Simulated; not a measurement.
# Si2GeH (quartet): PBE, r2SCAN, B97M-V, PBE0, B3LYP over vertical spin and charge gaps and displaced geometries, cc-pVDZ, part 2 of 3

Gaussian basis; cc-pVDZ, all electrons in the functionals. The steps go on from the part before.

## Step 13: r2SCAN, displaced geometry v2

File in.yaml:

```yaml
crystal:
  periodic: [false, false, false]
  atoms:
    - {symbol: Ge, position_ang: [0.064589, -0.224460, 2.576720]}
    - {symbol: Si, position_ang: [-0.100314, -0.437299, 0.256115]}
    - {symbol: Si, position_ang: [-0.023656, -0.249727, -1.985556]}
    - {symbol: H, position_ang: [0.059381, 0.911486, -0.847279]}
basis:
  gaussian: {orbitals: cc-pVDZ}
magnetization: {spin_polarized: true, initial_magnetization: 3}
hamiltonian: {xc: {name: r2SCAN}}
output: {forces: true}
```

The run is started by

```sh
> dft run in.yaml --threads 1 --pin off --events-out ev --progress --plain --max-ram 2393MiB
```

Output:

```text
Functional definition: r2SCAN
  name "r2SCAN"
  cite "Furness, Kaplan, Ning, Perdew & Sun, J. Phys. Chem. Lett. 11, 8208 (2020) doi:10.1021/acs.jpclett.0c02405"
  cite "Furness, Kaplan, Ning, Perdew & Sun, J. Phys. Chem. Lett. 11, 9248 (2020) doi:10.1021/acs.jpclett.0c03077"
  parent r2scan
  parameter k0 = 0.174
  parameter k1 = 0.065
  parameter a1 = 4.9479
  exchange = r2scan_x(k0 = k0, k1 = k1, a1 = a1)
  correlation = r2scan_c
743 factors; integrals over basis functions are off by at most 1.3e-3 eV
mean field evaluation 1: about -72282.5332 eV, gradient 8.3e0 eV
mean field evaluation 2: about -72281.8883 eV, gradient 1.1e1 eV
mean field evaluation 4: about -72283.1984 eV, gradient 1.6e0 eV
mean field evaluation 8: about -72283.2260 eV, gradient 8.0e-2 eV
mean field evaluation 16: about -72283.2261 eV, gradient 2.0e-4 eV
mean field evaluation 32: about -72282.8139 eV, gradient 1.4e0 eV
mean field -72283.22609038 eV, -2656.3595634909 hartree, gradient 3.7e-5 eV, S^2 3.768034; 3 other end points of the search recorded, 0 dependent functions left out
the calculation of the forces begins
reference -72283.22610135 eV, -2656.3595638941 hartree; 32, 29 occupied and 36, 39 virtual orbitals, 743 factors
Total energy: -72283.22610135 eV, -2656.3595638941 hartree
Atom 0 at     0.064589    -0.224460     2.576720 Å, force    -0.010374     0.049707     0.238866 eV/Å
Atom 1 at    -0.100314    -0.437299     0.256115 Å, force    -0.007136    -0.358351     0.198727 eV/Å
Atom 2 at    -0.023656    -0.249727    -1.985556 Å, force    -0.051712    -0.288672    -0.553525 eV/Å
Atom 3 at     0.059381     0.911486    -0.847279 Å, force     0.069223     0.597316     0.115932 eV/Å
Dipole moment:    -0.016257     0.003500    -0.054736 e Å
```

Wall time 20 s (1 thread of Intel Xeon at 2.50GHz, shared host).

From the report: ⟨S²⟩ of the determinant 3.768 (pure quartet: 3.75).

From charge 0, quartet: +0.5 kcal/mol.

## Step 14: B97M-V, charge 0, quartet

File in.yaml:

```yaml
crystal:
  periodic: [false, false, false]
  atoms:
    - {symbol: Ge, position_ang: [0.000020, -0.248209, 2.585879]}
    - {symbol: Si, position_ang: [-0.000008, -0.469422, 0.253680]}
    - {symbol: Si, position_ang: [0.000029, -0.249426, -1.979811]}
    - {symbol: H, position_ang: [-0.000042, 0.967057, -0.859748]}
basis:
  gaussian: {orbitals: cc-pVDZ}
magnetization: {spin_polarized: true, initial_magnetization: 3}
hamiltonian: {xc: {name: B97M-V}}
```

The command is unchanged.

Output, cut to the lines that bear on the results:

```text
Functional definition: B97M-V
  name "B97M-V"
  cite "Mardirossian & Head-Gordon, J. Chem. Phys. 142, 074111 (2015) doi:10.1063/1.4907719"
  cite "Becke, J. Chem. Phys. 107, 8554 (1997) doi:10.1063/1.475007"
  cite "Vydrov & Van Voorhis, J. Chem. Phys. 133, 244103 (2010) doi:10.1063/1.3521275"
  # Of w^i u^j: cxij and so on, Table III.
[...]
  gx(w, u) = cx00 + cx01*u + cx02*u^2 + (cx10 + cx11*u)*w
[...]
      + integral(e_c_pw_mod_opposite_spin*gos(b97_w_opposite, b97_u_opposite)) + vv10(b, c)
743 factors; integrals over basis functions are off by at most 1.5e-3 eV
[...]
mean field -72270.30755828 eV, -2655.8848161928 hartree, gradient 7.5e-6 eV, S^2 3.762836; 4 other end points of the search recorded, 0 dependent functions left out
reference -72270.30760482 eV, -2655.8848179031 hartree; 32, 29 occupied and 36, 39 virtual orbitals, 743 factors
Total energy: -72270.30760482 eV, -2655.8848179031 hartree
```

Wall time 28 s (1 thread of Intel Xeon at 2.50GHz, shared host); peak memory 0.25 GiB.

From the report: ⟨S²⟩ of the determinant 3.763 (pure quartet: 3.75).

## Step 15: B97M-V, displaced geometry v1

File in.yaml:

```yaml
crystal:
  periodic: [false, false, false]
  atoms:
    - {symbol: Ge, position_ang: [0.002357, -0.250054, 2.608100]}
    - {symbol: Si, position_ang: [0.001496, -0.487409, 0.264748]}
    - {symbol: Si, position_ang: [0.049497, -0.208103, -2.011356]}
    - {symbol: H, position_ang: [-0.053351, 0.945566, -0.861491]}
basis:
  gaussian: {orbitals: cc-pVDZ}
magnetization: {spin_polarized: true, initial_magnetization: 3}
hamiltonian: {xc: {name: B97M-V}}
```

Launched as before.

Output, cut to the lines that bear on the results:

```text
Functional definition: B97M-V
  name "B97M-V"
  cite "Mardirossian & Head-Gordon, J. Chem. Phys. 142, 074111 (2015) doi:10.1063/1.4907719"
  cite "Becke, J. Chem. Phys. 107, 8554 (1997) doi:10.1063/1.475007"
  cite "Vydrov & Van Voorhis, J. Chem. Phys. 133, 244103 (2010) doi:10.1063/1.3521275"
  # Of w^i u^j: cxij and so on, Table III.
[...]
  gx(w, u) = cx00 + cx01*u + cx02*u^2 + (cx10 + cx11*u)*w
[...]
      + integral(e_c_pw_mod_opposite_spin*gos(b97_w_opposite, b97_u_opposite)) + vv10(b, c)
743 factors; integrals over basis functions are off by at most 1.5e-3 eV
[...]
mean field -72270.30306161 eV, -2655.8846509432 hartree, gradient 1.5e-5 eV, S^2 3.762780; 4 other end points of the search recorded, 0 dependent functions left out
reference -72270.30310830 eV, -2655.8846526593 hartree; 32, 29 occupied and 36, 39 virtual orbitals, 743 factors
Total energy: -72270.30310830 eV, -2655.8846526593 hartree
```

Run time: 27 s. Hardware: 1 thread of Intel Xeon at 2.50GHz, shared host; peak memory 0.25 GiB.

From the report: ⟨S²⟩ of the determinant 3.763 (pure quartet: 3.75).

From charge 0, quartet: +0.1 kcal/mol.

## Step 16: PBE0, charge 0, quartet

File in.yaml:

```yaml
crystal:
  periodic: [false, false, false]
  atoms:
    - {symbol: Ge, position_ang: [0.000020, -0.248209, 2.585879]}
    - {symbol: Si, position_ang: [-0.000008, -0.469422, 0.253680]}
    - {symbol: Si, position_ang: [0.000029, -0.249426, -1.979811]}
    - {symbol: H, position_ang: [-0.000042, 0.967057, -0.859748]}
basis:
  gaussian: {orbitals: cc-pVDZ}
magnetization: {spin_polarized: true, initial_magnetization: 3}
hamiltonian: {xc: {name: PBE0}}
output: {forces: true, orbitals: {seedname: orbitals}}
```

Same command.

Output:

```text
Functional definition: PBE0
  name "PBE0"
  cite "Adamo & Barone, J. Chem. Phys. 110, 6158 (1999) doi:10.1063/1.478522"
  cite "Perdew, Burke & Ernzerhof, Phys. Rev. Lett. 77, 3865 (1996) doi:10.1103/PhysRevLett.77.3865"
  parent pbe
  parameter a = 0.25
  parameter kappa = 0.804
  parameter beta = 0.06672455060314922
  exchange = (1 - a)*pbe_x(kappa = kappa, mu = beta*pi^2/3) + a*exact_x
  correlation = pbe_c(beta = beta)
743 factors; integrals over basis functions are off by at most 1.5e-3 eV
mean field evaluation 1: about -72270.7530 eV, gradient 6.7e0 eV
mean field evaluation 2: about -72270.6083 eV, gradient 7.6e0 eV
mean field evaluation 4: about -72271.2140 eV, gradient 8.4e-1 eV
mean field evaluation 8: about -72271.2815 eV, gradient 9.6e-2 eV
mean field evaluation 16: about -72271.2817 eV, gradient 5.9e-4 eV
mean field evaluation 32: about -72271.1695 eV, gradient 7.9e-1 eV
mean field -72271.28168901 eV, -2655.9206148368 hartree, gradient 2.6e-5 eV, S^2 3.761438; 2 other end points of the search recorded, 0 dependent functions left out
the calculation of the forces begins
reference -72271.28171407 eV, -2655.9206157577 hartree; 32, 29 occupied and 36, 39 virtual orbitals, 743 factors
Total energy: -72271.28171407 eV, -2655.9206157577 hartree
Atom 0 at     0.000020    -0.248209     2.585879 Å, force    -0.000011     0.016993     0.141169 eV/Å
Atom 1 at    -0.000008    -0.469422     0.253680 Å, force     0.000019    -0.116855     0.195712 eV/Å
Atom 2 at     0.000029    -0.249426    -1.979811 Å, force    -0.000005    -0.077737    -0.384885 eV/Å
Atom 3 at    -0.000042     0.967057    -0.859748 Å, force    -0.000003     0.177599     0.048003 eV/Å
Dipole moment:    -0.000005    -0.021240    -0.035332 e Å
```

Run time: 14 s. Hardware: 1 thread of Intel Xeon at 2.50GHz, shared host.

From the report: ⟨S²⟩ of the determinant 3.761 (pure quartet: 3.75).

## Step 17: PBE0, charge 0, doublet

in.yaml: that of step 16 with these lines changed.

```diff
@@ -9,4 +9,4 @@
   gaussian: {orbitals: cc-pVDZ}
-magnetization: {spin_polarized: true, initial_magnetization: 3}
+magnetization: {spin_polarized: true, initial_magnetization: 1}
 hamiltonian: {xc: {name: PBE0}}
-output: {forces: true, orbitals: {seedname: orbitals}}
+output: {orbitals: {seedname: orbitals}}
```

The command is unchanged.

Output, cut to the lines that bear on the results:

```text
Functional definition: PBE0
  name "PBE0"
  cite "Adamo & Barone, J. Chem. Phys. 110, 6158 (1999) doi:10.1063/1.478522"
  cite "Perdew, Burke & Ernzerhof, Phys. Rev. Lett. 77, 3865 (1996) doi:10.1103/PhysRevLett.77.3865"
  parent pbe
[...]
743 factors; integrals over basis functions are off by at most 1.5e-3 eV
[...]
mean field -72271.97721916 eV, -2655.9461750985 hartree, gradient 2.0e-5 eV, S^2 0.964313; 6 other end points of the search recorded, 0 dependent functions left out
reference -72271.97724252 eV, -2655.9461759571 hartree; 31, 30 occupied and 37, 38 virtual orbitals, 743 factors
Total energy: -72271.97724252 eV, -2655.9461759571 hartree
```

Run time: 16 s. Hardware: 1 thread of Intel Xeon at 2.50GHz, shared host.

From the report: ⟨S²⟩ of the determinant 0.964 (pure doublet: 0.75).

From charge 0, quartet: -16.0 kcal/mol.

The fields below are evaluated on a grid from the run's orbitals.

Frontier orbitals at PBE0/cc-pVDZ (alpha spin), with the share of their density that lies nearest to each atom:

```csv
orbital,energy (eV),lies on
HOMO-1,-6.29,Si2 48 %; Ge1 36 %; Si3 11 %
HOMO,-5.86,Ge1 72 %; Si2 15 %; Si3 7 %
LUMO,-3.52,Ge1 42 %; Si3 41 %; Si2 10 %
```

ELF in a plane through or near 4 of the atoms.

Values, 10 rows by 14 columns:
```
0.00 0.00 0.00 0.00 0.00 0.00 0.00 0.00 0.00 0.00 0.00 0.00 0.00 0.00
0.00 0.00 0.00 0.00 0.00 0.06 0.03 0.00 0.00 0.03 0.08 0.06 0.01 0.00
0.00 0.00 0.01 0.05 0.19 0.77 0.64 0.04 0.06 0.26 0.60 0.58 0.26 0.01
0.00 0.00 0.29 0.47 0.51 0.98 0.97 0.23 0.31 0.54 0.67 0.87 0.78 0.18
0.00 0.10 0.84 0.92 0.65 0.91 0.86 0.34 0.74 0.41 0.51 0.37 0.91 0.45
0.00 0.27 0.97 0.88 0.68 0.20 0.48 0.76 0.15 0.38 0.65 0.26 0.90 0.50
0.00 0.20 0.96 0.93 0.24 0.27 0.83 0.27 0.43 0.63 0.38 0.72 0.85 0.31
0.00 0.03 0.72 0.91 0.81 0.72 0.79 0.60 0.46 0.35 0.58 0.70 0.47 0.07
0.00 0.00 0.08 0.29 0.28 0.22 0.26 0.16 0.09 0.09 0.16 0.16 0.05 0.00
0.00 0.00 0.00 0.00 0.01 0.01 0.02 0.01 0.01 0.00 0.00 0.00 0.00 0.00
```
The map spans 10.4 Å across and 6.9 Å up, centred on the molecule. Atoms in the plane (x, y in Å): Ge1 (2.6, 0.0), Si2 (0.3, -0.4), Si3 (-1.9, -0.5), H4 (-1.0, 0.9).

On the surface of density 0.002 e/bohr³ the electrostatic potential runs from -0.23 V near Si2 to 1.02 V near Ge1.

The spin density lies nearest to Ge1 60 %; Si2 18 %; Si3 17 % (beta excess).

## Step 18: PBE0, charge 0, sextet

in.yaml: that of step 17 with these lines changed.

```diff
@@ -9,3 +9,3 @@
   gaussian: {orbitals: cc-pVDZ}
-magnetization: {spin_polarized: true, initial_magnetization: 1}
+magnetization: {spin_polarized: true, initial_magnetization: 5}
 hamiltonian: {xc: {name: PBE0}}
```

Same command.

Output, cut to the lines that bear on the results:

```text
Functional definition: PBE0
  name "PBE0"
  cite "Adamo & Barone, J. Chem. Phys. 110, 6158 (1999) doi:10.1063/1.478522"
  cite "Perdew, Burke & Ernzerhof, Phys. Rev. Lett. 77, 3865 (1996) doi:10.1103/PhysRevLett.77.3865"
  parent pbe
[...]
743 factors; integrals over basis functions are off by at most 1.5e-3 eV
[...]
mean field -72268.44521107 eV, -2655.8163761953 hartree, gradient 3.0e-6 eV, S^2 8.760596; 5 other end points of the search recorded, 0 dependent functions left out
reference -72268.44523623 eV, -2655.8163771200 hartree; 33, 28 occupied and 35, 40 virtual orbitals, 743 factors
Total energy: -72268.44523623 eV, -2655.8163771200 hartree
```

Run time: 35 s. Hardware: 1 thread of Intel Xeon at 2.50GHz, shared host.

From the report: ⟨S²⟩ of the determinant 8.761 (pure sextet: 8.75).

From charge 0, quartet: +65.4 kcal/mol.

## Step 19: PBE0, charge 1, quintet

in.yaml: that of step 18 with these lines changed.

```diff
@@ -9,3 +9,4 @@
   gaussian: {orbitals: cc-pVDZ}
-magnetization: {spin_polarized: true, initial_magnetization: 5}
+total_charge: 1
+magnetization: {spin_polarized: true, initial_magnetization: 4}
 hamiltonian: {xc: {name: PBE0}}
```

Launched as before.

Output, cut to the lines that bear on the results:

```text
Functional definition: PBE0
  name "PBE0"
  cite "Adamo & Barone, J. Chem. Phys. 110, 6158 (1999) doi:10.1063/1.478522"
  cite "Perdew, Burke & Ernzerhof, Phys. Rev. Lett. 77, 3865 (1996) doi:10.1103/PhysRevLett.77.3865"
  parent pbe
[...]
743 factors; integrals over basis functions are off by at most 1.5e-3 eV
[...]
mean field -72262.99567568 eV, -2655.6161094636 hartree, gradient 8.0e-5 eV, S^2 6.008583; 0 other end points of the search recorded, 0 dependent functions left out
reference -72262.99570210 eV, -2655.6161104346 hartree; 32, 28 occupied and 36, 40 virtual orbitals, 743 factors
Total energy: -72262.99570210 eV, -2655.6161104346 hartree
```

Wall time 8.5 s (1 thread of Intel Xeon at 2.50GHz, shared host).

From the report: ⟨S²⟩ of the determinant 6.009 (pure quintet: 6.00).

From charge 0, quartet: +191.1 kcal/mol.

## Step 20: PBE0, displaced geometry v1

File in.yaml:

```yaml
crystal:
  periodic: [false, false, false]
  atoms:
    - {symbol: Ge, position_ang: [0.002357, -0.250054, 2.608100]}
    - {symbol: Si, position_ang: [0.001496, -0.487409, 0.264748]}
    - {symbol: Si, position_ang: [0.049497, -0.208103, -2.011356]}
    - {symbol: H, position_ang: [-0.053351, 0.945566, -0.861491]}
basis:
  gaussian: {orbitals: cc-pVDZ}
magnetization: {spin_polarized: true, initial_magnetization: 3}
hamiltonian: {xc: {name: PBE0}}
output: {orbitals: {seedname: orbitals}}
```

Launched as before.

Output, cut to the lines that bear on the results:

```text
Functional definition: PBE0
  name "PBE0"
  cite "Adamo & Barone, J. Chem. Phys. 110, 6158 (1999) doi:10.1063/1.478522"
  cite "Perdew, Burke & Ernzerhof, Phys. Rev. Lett. 77, 3865 (1996) doi:10.1103/PhysRevLett.77.3865"
  parent pbe
[...]
743 factors; integrals over basis functions are off by at most 1.5e-3 eV
[...]
mean field -72271.27525931 eV, -2655.9203785497 hartree, gradient 3.8e-5 eV, S^2 3.761543; 2 other end points of the search recorded, 0 dependent functions left out
reference -72271.27528443 eV, -2655.9203794730 hartree; 32, 29 occupied and 36, 39 virtual orbitals, 743 factors
Total energy: -72271.27528443 eV, -2655.9203794730 hartree
```

Wall time 18 s (1 thread of Intel Xeon at 2.50GHz, shared host).

From the report: ⟨S²⟩ of the determinant 3.762 (pure quartet: 3.75).

From charge 0, quartet: +0.1 kcal/mol.

(Continued in part 3 of 3.)
